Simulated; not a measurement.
# An interface of ZnS on Si, part 4 of 4

This session takes Si and sets out to find the bulk's equilibrium cell, relax bulk ZnS, strain ZnS to the base's plane, then build the interface, and read its line-up and energy.

DFT PBE, scalar-relativistic, plane waves, PAW.

### Step 13. The interface relaxed

The input, input.yaml:

```yaml
crystal:
  lattice:
    - [3.8679403874, 0.0, 0.0]
    - [-1.9339701937, 3.3497346358, 0.0]
    - [0.0, 0.0, 21.9546375961]
  atoms:
    - { symbol: Si, position: [0.3333333333, 0.6666666667, 0.0227742315] }
    - { symbol: Si, position: [0.0, 1.0, 0.0587365662] }
    - { symbol: Si, position: [0.0, 1.0, 0.1666235703] }
    - { symbol: Si, position: [-0.3333333333, 1.3333333333, 0.202585905] }
    - { symbol: Si, position: [-0.3333333333, 1.3333333333, 0.3104729091] }
    - { symbol: Si, position: [-0.6666666667, 1.6666666667, 0.3464352438] }
    - { symbol: Si, position: [-0.6666666667, 1.6666666667, 0.4543222479] }
    - { symbol: Si, position: [-1.0, 2.0, 0.4902845826] }
    - { symbol: Si, position: [-1.0, 2.0, 0.5981715867] }
    - { symbol: Si, position: [-1.3333333333, 2.3333333333, 0.6341339214] }
    - { symbol: S, position: [-1.3333333333, 2.3333333333, 0.7352515094] }
    - { symbol: Zn, position: [-2.0, 2.0, 0.7706734097] }
    - { symbol: S, position: [-1.0, 3.0, 0.8780360198] }
    - { symbol: Zn, position: [-1.6666666667, 2.6666666667, 0.9134579201] }
basis:
  ecutwfc: 420
kpoints:
  mp_grid: { grid: [9, 9, 1] }
hamiltonian:
  xc: pbe
scf:
  occupations: { method: gaussian, width: 0.05 }
output:
  forces: true
  stress: true
  eigenvalues: true
  populations: true
  write_density: true
  write_potential: true
  elf: true
  volumetric_format: npy
relax:
  adjacent_minimum: "off"
  f_tol: 0.02
  max_steps: 70
  cell: { fix: [a, b, gamma, alpha, beta], stress_tol: 0.15 }
```

Launch:

```bash
> dft run input.yaml --threads 4 --pin off --max-ram 8192MiB --backend cpu --events-out ev --progress --plain --runs-dir out
```

The program printed:

```text
Warning: RAYON_NUM_THREADS=4 ignored (pool sized by the plan → 4); use --threads N
Engine: dft, x86_64-unknown-linux-gnu
Pseudopotentials: kind: paw
Pseudopotential: Si, paw, valence charge 4, recommended cutoff 420 eV (normal), Si.paw
Pseudopotential: S, paw, valence charge 6, recommended cutoff 420 eV (normal), S.paw
Pseudopotential: Zn, paw, valence charge 12, recommended cutoff 420 eV (normal), Zn.paw
Functional definition: PBE
  parameter kappa = 0.804
  parameter beta = 0.06672455060314922
  exchange = pbe_x(kappa = kappa, mu = beta*pi^2/3)
  correlation = pbe_c(beta = beta)
Crystal: 14 atoms, lattice volume = 284.457 Å³
Basis set: ecut = 420 eV, 5617 PW (Γ), exchange–correlation on 54×54×300 points (8 copies of the dense FFT grid, shifted against one another)
Bands: 52, of which v1, the nominal top of the filled ones, is band 38 counted from 1 (37 counted from 0)
Symmetry: 6 space group operations
Space group: P3m1 (ITA 156), of the structure as read, at distance tolerance 6.6e-5 Å
k-points: 12 of 81 (time reversal used)
Non-local potential: Si, projectors of the file, l = 0: 2, l = 1: 2, l = 2: 2
Non-local potential: S, projectors of the file, l = 0: 2, l = 1: 2, l = 2: 2
Non-local potential: Zn, projectors of the file, l = 0: 2, l = 1: 2, l = 2: 3, l = 3: 1
PAW form: soft (Blöchl's): semilocal exchange-correlation on the pseudo side does not see the compensation charge
PAW one-centre angular grid: Si, 110 points (default); XC on 64 Gauss nodes
PAW one-centre angular grid: S, 110 points (default); XC on 64 Gauss nodes
PAW one-centre angular grid: Zn, 590 points (default); XC on 64 Gauss nodes
Initial density: superposition of atomic densities (neutral atoms: chi_scale 0, normalization atom), corrected by the library's trained network
Initial wavefunctions: pseudopotential atomic-orbital guess
Functional: x = pbe(κ = 0.804, μ = 0.2195149727645171), c = pbe(β = 0.06672455060314922)
SCF iter   1: F=—  HF=-14802.646110 eV  |F-HF|=—  |Δ(HF+E_count)|=         —  Δρ=2.84e-3  dr2=1.32e0  ethr=1.77e-3  ⟨swp⟩=8.1  Hψ=3150  notcnv=0  defer=7
preconditioner: auto → Resta (q_TF=auto, 2.190 Å⁻¹)  ε∞=5.7  [insulator: Δε(μ)=0.353 eV  Ē_g=8.874 eV  σ=0.050 eV  W_gap=1.00  n_scr=56 (ndim 8)  ℏωp=19.2 eV  f_vac=0.000  D(μ)=0.00/eV (n_scr^D=0)  ε∞_Penn≈5.7]
SCF iter   2: F=—  HF=-14802.552044 eV  |F-HF|=—  |Δ(HF+E_count)|=   9.41e-2  Δρ=1.91e-3  dr2=2.12e-1  ethr=1.73e-3  ⟨swp⟩=1.0  Hψ=720  notcnv=0  defer=17
SCF iter   3: F=—  HF=-14802.544132 eV  |F-HF|=—  |Δ(HF+E_count)|=   7.91e-3  Δρ=1.63e-3  dr2=2.49e-1  ethr=2.78e-4  ⟨swp⟩=2.9  Hψ=664  notcnv=0  defer=83
SCF iter   4: F=—  HF=-14802.542475 eV  |F-HF|=—  |Δ(HF+E_count)|=   1.66e-3  Δρ=1.01e-3  dr2=1.02e-1  ethr=2.78e-4  ⟨swp⟩=1.5  Hψ=734  notcnv=0  defer=87
SCF iter   5: F=—  HF=-14802.541739 eV  |F-HF|=—  |Δ(HF+E_count)|=   7.36e-4  Δρ=8.88e-4  dr2=9.28e-2  ethr=1.34e-4  ⟨swp⟩=1.2  Hψ=537  notcnv=0  defer=88
SCF iter   6: F=—  HF=-14802.539068 eV  |F-HF|=—  |Δ(HF+E_count)|=   2.67e-3  Δρ=6.74e-4  dr2=5.96e-2  ethr=1.22e-4  ⟨swp⟩=1.0  Hψ=534  notcnv=0  defer=88
SCF iter   7: F=—  HF=-14802.536888 eV  |F-HF|=—  |Δ(HF+E_count)|=   2.18e-3  Δρ=4.19e-4  dr2=2.34e-2  ethr=7.84e-5  ⟨swp⟩=1.0  Hψ=534  notcnv=0  defer=88
SCF iter   8: F=—  HF=-14802.536313 eV  |F-HF|=—  |Δ(HF+E_count)|=   5.76e-4  Δρ=2.39e-4  dr2=8.76e-3  ethr=3.08e-5  ⟨swp⟩=1.0  Hψ=534  notcnv=0  defer=88
SCF iter   9: F=—  HF=-14802.536119 eV  |F-HF|=—  |Δ(HF+E_count)|=   1.94e-4  Δρ=3.90e-5  dr2=1.99e-4  ethr=1.15e-5  ⟨swp⟩=1.0  Hψ=534  notcnv=0  defer=88
SCF iter  10: F=—  HF=-14802.536119 eV  |F-HF|=—  |Δ(HF+E_count)|=   1.82e-7  Δρ=4.00e-5  dr2=2.09e-4  ethr=2.62e-7  ⟨swp⟩=1.0  Hψ=534  notcnv=0  defer=88
SCF iter  11: F=—  HF=-14802.536129 eV  |F-HF|=—  |Δ(HF+E_count)|=   1.04e-5  Δρ=3.14e-5  dr2=1.52e-4  ethr=2.62e-7  ⟨swp⟩=1.0  Hψ=534  notcnv=0  defer=88
SCF iter  12: F=—  HF=-14802.536128 eV  |F-HF|=—  |Δ(HF+E_count)|=   1.62e-6  Δρ=4.30e-6  dr2=2.51e-6  ethr=2.00e-7  ⟨swp⟩=1.0  Hψ=534  notcnv=0  defer=88
SCF iter  13: F=—  HF=-14802.536061 eV  |F-HF|=—  |Δ(HF+E_count)|=   6.64e-5  Δρ=3.32e-6  dr2=5.54e-7  ethr=3.30e-9  ⟨swp⟩=2.2  Hψ=984  notcnv=0  defer=90
SCF iter  14: F=-14802.536061 eV  HF=-14802.536061 eV  |F-HF|=5.32e-9  |Δ(HF+E_count)|=   1.19e-8  Δρ=4.55e-7  dr2=5.70e-9  ethr=1.32e-10  ⟨swp⟩=16.8  Hψ=4798  notcnv=0
SCF 1 converged in 14 iterations: F = -14802.536061 eV  dr2 = 5.70e-9
relax step   1: F+E_penalty+E_count = -14802.53606134 eV  Δ(F+E_penalty+E_count) = +0.000e0 eV  max|allowed force component| = 1.267e0 eV/Å  Δτ_max = 0.0000 Å  P = +0.472 GPa  Ω = 284.457 Å³  fix = [a, b, alpha, beta, gamma]  reactions: a +0.551, b +0.551 GPa  (14 SCF iters, dr2 threshold 1.00e-7 eV, accepted)
[... 15 lines left out ...]
relax step   2: F+E_penalty+E_count = -14802.65725058 eV  Δ(F+E_penalty+E_count) = -1.212e-1 eV  max|allowed force component| = 6.111e-1 eV/Å  Δτ_max = 0.0816 Å  P = +0.057 GPa  Ω = 286.216 Å³  energy of the carried Pulay correction = -3.576e-4 eV  fix = [a, b, alpha, beta, gamma]  reactions: a +0.124, b +0.124 GPa  (8 SCF iters, dr2 threshold 1.40e-6 eV, accepted)
[... 13 lines left out ...]
relax step   3: F+E_penalty+E_count = -14802.68532509 eV  Δ(F+E_penalty+E_count) = -2.807e-2 eV  max|allowed force component| = 1.978e-1 eV/Å  Δτ_max = 0.0578 Å  P = -0.174 GPa  Ω = 287.537 Å³  energy of the carried Pulay correction = -6.247e-4 eV  fix = [a, b, alpha, beta, gamma]  reactions: a -0.233, b -0.233 GPa  (8 SCF iters, dr2 threshold 1.40e-6 eV, accepted)
[... 15 lines left out ...]
relax step   4: F+E_penalty+E_count = -14802.68918135 eV  Δ(F+E_penalty+E_count) = -3.856e-3 eV  max|allowed force component| = 5.920e-2 eV/Å  Δτ_max = 0.0234 Å  P = -0.177 GPa  Ω = 287.545 Å³  energy of the carried Pulay correction = -6.263e-4 eV  fix = [a, b, alpha, beta, gamma]  reactions: a -0.187, b -0.187 GPa  (10 SCF iters, dr2 threshold 1.40e-6 eV, accepted)
[... 14 lines left out ...]
relax step   5: F+E_penalty+E_count = -14802.68964726 eV  Δ(F+E_penalty+E_count) = -4.659e-4 eV  max|allowed force component| = 1.259e-2 eV/Å  Δτ_max = 0.0077 Å  P = -0.110 GPa  Ω = 287.335 Å³  energy of the carried Pulay correction = -5.840e-4 eV  fix = [a, b, alpha, beta, gamma]  reactions: a -0.173, b -0.173 GPa  (10 SCF iters, dr2 threshold 2.19e-7 eV, accepted)
[... 12 lines left out ...]
relax step   6: F+E_penalty+E_count = -14802.69022308 eV  Δ(F+E_penalty+E_count) = -5.758e-4 eV  max|allowed force component| = 1.266e-2 eV/Å  Δτ_max = 0.0000 Å  P = -0.109 GPa  Ω = 287.335 Å³  fix = [a, b, alpha, beta, gamma]  reactions: a -0.172, b -0.172 GPa  stress off target by 1.87e-2 GPa on what of the cell is left free  SCF on the basis re-selected at this cell (its energy is not comparable with the rows above)  (7 SCF iters)
basis re-selected at this cell: Δ(F+E_penalty+E_count) = -5.758e-4 eV, ΔP = +0.002 GPa vs the last step (what re-selecting the basis moved, of the pressure what is left beyond the Pulay correction that the steps carried, after the strain that the cell walked since its last selection, with what the two solves' SCF thresholds leave and, on support functions, any second-order correction that the steps lacked; it is no measure of the basis error at this ecutwfc). This SCF's stress stands 1.87e-2 GPa from its target on what of the cell is left free (relax.cell.stress_tol is 1.50e-1 GPa) and its largest allowed force component is 1.27e-2 eV/Å (relax.f_tol is 2.00e-2 eV/Å): within both
SCF converged after 7 iterations
Free energy (F): -14802.690223 eV
Harris-Foulkes:  -14802.690223 eV  (|F-HF|=1.02e-10)
Internal energy: -14802.687244 eV  (E = F + TS)
E sigma→0 (E₀):  -14802.688733 eV
Entropy (-TS):   -0.002979 eV (-0.213 meV/atom)
Fermi energy:    6.376119 eV
--- Per-component energies (eV) ---
  E_band       = 27.477805
  E_kinetic    = 875.267342
  E_local      = -9908.917906  (includes V_loc(G=0)·N_el)
  E_nonlocal   = 1542.694752
  E_hartree    = 4544.538709
  E_xc         = -1018.516623
  E_vxc        = -743.571791  (∫ρ·V_xc dr)
  E_paw        = -9983.194668  (= ΣΔE_a)
  E_vpaw       = -827.073559  (= ΣTr[D̂ρ^β])
  E_aug_tail   = -0.000677  (compensation charges beyond the density's cutoff)
  E_ewald      = -854.558173
  E_smearing   = -0.002979  (= −TS)
  E_closure    = 0.000000  (closes the sum)
  Σ components = -14802.690223   (vs F -14802.690223, Δ=0.00e0)
--- Forces (eV/Å), atoms counted from 1 ---
  atom   1  Si     0.00000000     0.00000000    -0.00031545
  atom   2  Si     0.00000000    -0.00000000     0.00250533
  atom   3  Si     0.00000000     0.00000000    -0.00190992
  atom   4  Si     0.00000000     0.00000000    -0.00257087
  atom   5  Si    -0.00000000     0.00000000     0.00076693
  atom   6  Si     0.00000000    -0.00000000    -0.00008942
  atom   7  Si     0.00000000     0.00000000     0.00032536
  atom   8  Si     0.00000000     0.00000000     0.00404362
  atom   9  Si     0.00000000     0.00000000    -0.01266088
  atom  10  Si     0.00000000    -0.00000000    -0.00004249
  atom  11  S      0.00000000     0.00000000     0.00603019
  atom  12  Zn     0.00000000     0.00000000     0.00351919
  atom  13  S      0.00000000     0.00000000    -0.00362798
  atom  14  Zn     0.00000000     0.00000000     0.00403480
  max |Σ_I F_I| component: 8.41e-6 eV/Å
--- Stress (GPa, compression-positive) ---
       -0.172280       0.000000      -0.000000
        0.000000      -0.172280      -0.000000
       -0.000000      -0.000000       0.018724
  P = ⅓ Tr σ = -0.1086 GPa (-1.086 kbar)
--- Band table (eV; the first three rows and the last of 12) ---
  k-point 0: bands = ["-8.8215", "-7.1184", "-5.9137", "-5.2802", "-4.7481", "-4.1591", "-3.3836", "-1.7712", "-1.7326", "-1.7326", "-1.3959", "-1.3959", "-0.9401", "-0.3954", "-0.3954", "-0.2483", "-0.0889", "-0.0889", "-0.0837", "1.4176", "1.6710", "3.1956", "3.1956", "3.5155", "4.2631", "4.5986", "4.5986", "4.9475", "4.9475", "5.0969", "5.0969", "5.4707", "5.4707", "5.9073", "5.9073", "6.1454", "6.5327", "6.5327", "6.5383", "7.4841", "7.9570", "8.2446", "8.3353", "8.4103", "8.4103", "8.5945", "8.9111", "8.9111", "9.0786", "9.3444", "9.3444", "9.4786"]
[... 3 lines left out ...]
--- Relaxed structure (5 steps of the walk, 5 accepted, 1 SCFs on fresh bases) ---
  F+E_penalty+E_count = -14802.69022308 eV   max|allowed force component| = 1.266e-2 eV/Å   (the final SCF, on the basis selected at the relaxed cell)
  cell:  # Å, volume = 287.3353 Å³
    - [3.867940387392943, 3.337745419564922e-97, -2.1373404635320096e-82]
    - [-1.9339701936964715, 3.3497346358061115, 1.217384251605769e-81]
    - [-1.2131659383704615e-81, 7.278487983428132e-81, 22.176799538498223]
  atoms:
    - { symbol: Si, position: [0.3333333333333335, 0.666666666666667, 0.02552717952790002] }
    - { symbol: Si, position: [1.1102230246251565e-16, 1.0000000000000002, 0.062178670610293786] }
    - { symbol: Si, position: [1.1102230246251565e-16, 1.0000000000000002, 0.16880297906930908] }
    - { symbol: Si, position: [-0.3333333333333335, 1.3333333333333335, 0.20460063921584945] }
    - { symbol: Si, position: [-0.3333333333333335, 1.3333333333333335, 0.3114093936920084] }
    - { symbol: Si, position: [-0.6666666666666664, 1.6666666666666672, 0.346932931058256] }
    - { symbol: Si, position: [-0.6666666666666664, 1.6666666666666672, 0.45374401636235934] }
    - { symbol: Si, position: [-0.9999999999999998, 2.0000000000000004, 0.48892323559456463] }
    - { symbol: Si, position: [-0.9999999999999998, 2.0000000000000004, 0.5957326065788812] }
    - { symbol: Si, position: [-1.333333333333333, 2.333333333333334, 0.6298088755895621] }
    - { symbol: S, position: [-1.333333333333333, 2.333333333333334, 0.7306407152000965] }
    - { symbol: Zn, position: [-1.9999999999999998, 2.0000000000000004, 0.7727098376103819] }
    - { symbol: S, position: [-0.9999999999999996, 3.000000000000001, 0.8736421789135586] }
    - { symbol: Zn, position: [-1.6666666666666665, 2.666666666666667, 0.9173063644769811] }
--- Löwdin populations: 14 sites ---
  site symbol       q [e]
     0     Si      4.3420
     1     Si      3.9374
     2     Si      3.9665
     3     Si      3.9599
     4     Si      3.9631
     5     Si      3.9611
     6     Si      3.9631
     7     Si      3.9647
     8     Si      4.0120
     9     Si      3.7883
    10      S      6.7184
    11     Zn     10.7463
    12      S      7.0689
    13     Zn     10.8036
  spilling = 0.010589 (of n_electrons = 76.000000)
```

Wall time 57 s (4 threads of Intel Xeon Platinum 8259CL at 2.50GHz (Skylake/Cascade Lake), shared host); peak memory 0.81 GiB.

Relaxation path:

```
step  energy from step 1 (eV/cell)  largest force component (eV/Å)  pressure (GPa)  volume (Å³)
   1                        0.0000                          1.2672            0.47       284.46
   2                       -0.1212                          0.6111            0.06       286.22
   3                       -0.1493                          0.1978           -0.17       287.54
   4                       -0.1531                          0.0592           -0.18       287.54
   5                       -0.1536                          0.0126           -0.11       287.34
   6                       -0.1542                          0.0127           -0.11       287.34
```

Step 1 is the start. Step 6 repeats the geometry before it on a plane-wave basis chosen anew for that cell, so its energy need not be comparable with the rows above.

|  | before | after | change |
| --- | --- | --- | --- |
| a (Å) | 3.868 | 3.868 | 0.0 % |
| b (Å) | 3.868 | 3.868 | 0.0 % |
| c (Å) | 21.955 | 22.177 | +1.0 % |
| volume (Å³/atom) | 20.32 | 20.52 | +1.0 % |
| shortest distance (Å) | 2.220 | 2.236 | +0.7 % |
| space group (0.01 Å) | P3m1 | P3m1 | same |

The run keeps the 6 symmetry operations of the start, so it could not have lowered the symmetry.

Plane-averaged electrostatic potential energy of an electron across the stack, counted from the Fermi level:

z (Å), V (eV) and a bar:
```
     0.00      -1.75 #####################
     0.59      -8.81 ######
     0.89     -10.42 ###
     1.48      -7.79 #########
     1.77      -4.36 ################
     2.37       2.14 #############################
     2.66       2.37 ##############################
     3.25      -3.35 ##################
     3.55      -7.37 #########
     4.14     -11.12 ##
     4.44      -9.94 ####
     5.03      -3.51 #################
     5.32       0.36 #########################
     5.91       1.62 ############################
     6.21      -0.82 #######################
     6.80      -8.73 #######
     7.10     -11.00 ##
     7.69      -9.67 #####
     7.98      -6.69 ###########
     8.58       0.72 ##########################
     8.87       1.66 ############################
     9.46      -2.55 ###################
     9.76      -6.88 ##########
    10.35     -11.91 
    10.64     -11.50 #
    11.24      -5.72 #############
    11.53      -1.53 #####################
    12.12       1.10 ###########################
    12.42      -0.60 #######################
    13.01      -8.71 #######
    13.31     -11.52 #
    13.90     -11.32 #
    14.19      -8.53 #######
    14.78      -0.78 #######################
    15.08       0.75 ##########################
    15.67      -2.96 ###################
    15.97      -5.59 #############
    16.56      -8.98 ######
    16.85      -8.68 #######
    17.45      -5.08 ##############
    17.74      -1.88 #####################
    18.33       2.17 #############################
    18.63       0.86 ##########################
    19.22      -4.53 ###############
    19.52      -6.02 ############
    20.11      -6.73 ###########
    20.40      -5.45 #############
    20.99      -0.08 ########################
    21.29       2.60 ##############################
    21.88       1.75 ############################
```

By site:

| atom | Löwdin electrons |
| --- | --- |
| Si1 | 4.34 |
| Si2 | 3.94 |
| Si3 | 3.97 |
| Si4 | 3.96 |
| Si5 | 3.96 |
| Si6 | 3.96 |
| Si7 | 3.96 |
| Si8 | 3.96 |
| Si9 | 4.01 |
| Si10 | 3.79 |
| S11 | 6.72 |
| Zn12 | 10.75 |
| S13 | 7.07 |
| Zn14 | 10.80 |

The Löwdin counts miss 0.80 of the 76 electrons, which the atomic orbitals do not span, so they are no charges.

Density in a lattice plane of the grid's cell (edges 3.87 and 22.18 Å, at 0.000 of the third edge), which holds Si and Zn and S.

Ten even steps from ' ' (0.03 e/Å³) to '@' (5.17 e/Å³):
```
            
....      ..
::..      ..
==          
@@..      ..
            
            
            
..          
            
            
            
            
            
            
            
            
..          
            
            
```
Columns run along the first of these edges and rows up along the second, over one cell in 6 and 20 even steps from the bottom left corner. Atoms in the plane (fractional): Si at (0.00, 0.06), Si at (0.00, 0.17), Si at (0.00, 0.49), Si at (0.00, 0.60), Zn at (0.00, 0.77), S at (0.00, 0.87).

ELF in the same plane.

Ten even steps from ' ' (0.02) to '@' (0.95):
```
    ..::..  
**@@--..--%%
**%%++  ++%%
  ....  ....
  ..==##==..
    --++--  
==++++--++++
==**%%++%%**
@@%%::  ::%%
--++**--**++
==####==####
    ::--::  
  ..##@@##..
  ..**%%**..
    ::--::  
--##%%++%%##
==++==::==++
@@##::  ::##
--##%%++%%##
::--======--
```
Columns run along the first of these edges and rows up along the second, over one cell in 6 and 20 even steps from the bottom left corner. Atoms in the plane (fractional): Si at (0.00, 0.06), Si at (0.00, 0.17), Si at (0.00, 0.49), Si at (0.00, 0.60), Zn at (0.00, 0.77), S at (0.00, 0.87).

Both are smooth fields of the valence electrons: close to the nuclei they are not physical.

Maxima of ELF outside the ion cores: 0.96 on the Si–Si line, 1.1 Å from Si; 0.93 on the Si–Zn line, 1.0 Å from Si; 0.90 on the S–Zn line, 0.8 Å from S.

The plane's vectors are held, so a pressure remains.

### Step 14. Line-up and energies

| quantity | value |
| --- | --- |
| distance across the interface (one of the two) | 2.24 Å |
| slope of the mean potential in base and film | -0.136, +0.419 eV/Å |
| excess energy, both interfaces | 1.06 J/m² |
| gap of the stack on the mesh | none (metal or semimetal) |

### Step 15. Outcome

What follows sums up all 4 parts. Changes of volume or cell count from the first structure of part 1.

```
                                     quantity                                                                      value
            bulk: relaxed cell (conventional)  a = 5.470 Å, b = 5.470 Å, c = 5.470 Å, α = 90.00°, β = 90.00°, γ = 90.00°
                   bulk: space group (0.01 Å)                                                            Fd-3m (No. 227)
                                 bulk: volume                                                              20.46 Å³/atom
     strain of the film in the plane (xx, yy)                                                             +0.5 %, +0.5 %
                    strain energy of the film                                                                 0 meV/atom
excess energy, both interfaces (shift (0, 0))                                                                  1.06 J/m²
  gap of the stack on the mesh (shift (0, 0))                                                  none (metal or semimetal)
```

**Reading.** The bulk's relaxed volume is 1.5 % larger than at the start. The running mean of the potential is not flat in the middle of the layers, so no offset or barrier is read from so thin a stack. Against the base's bulk and the strained film's bulk the cell costs 1.06 J/m² for its two interfaces. Spin polarisation is off in the runs that give these values; a magnetic solution could lie lower.
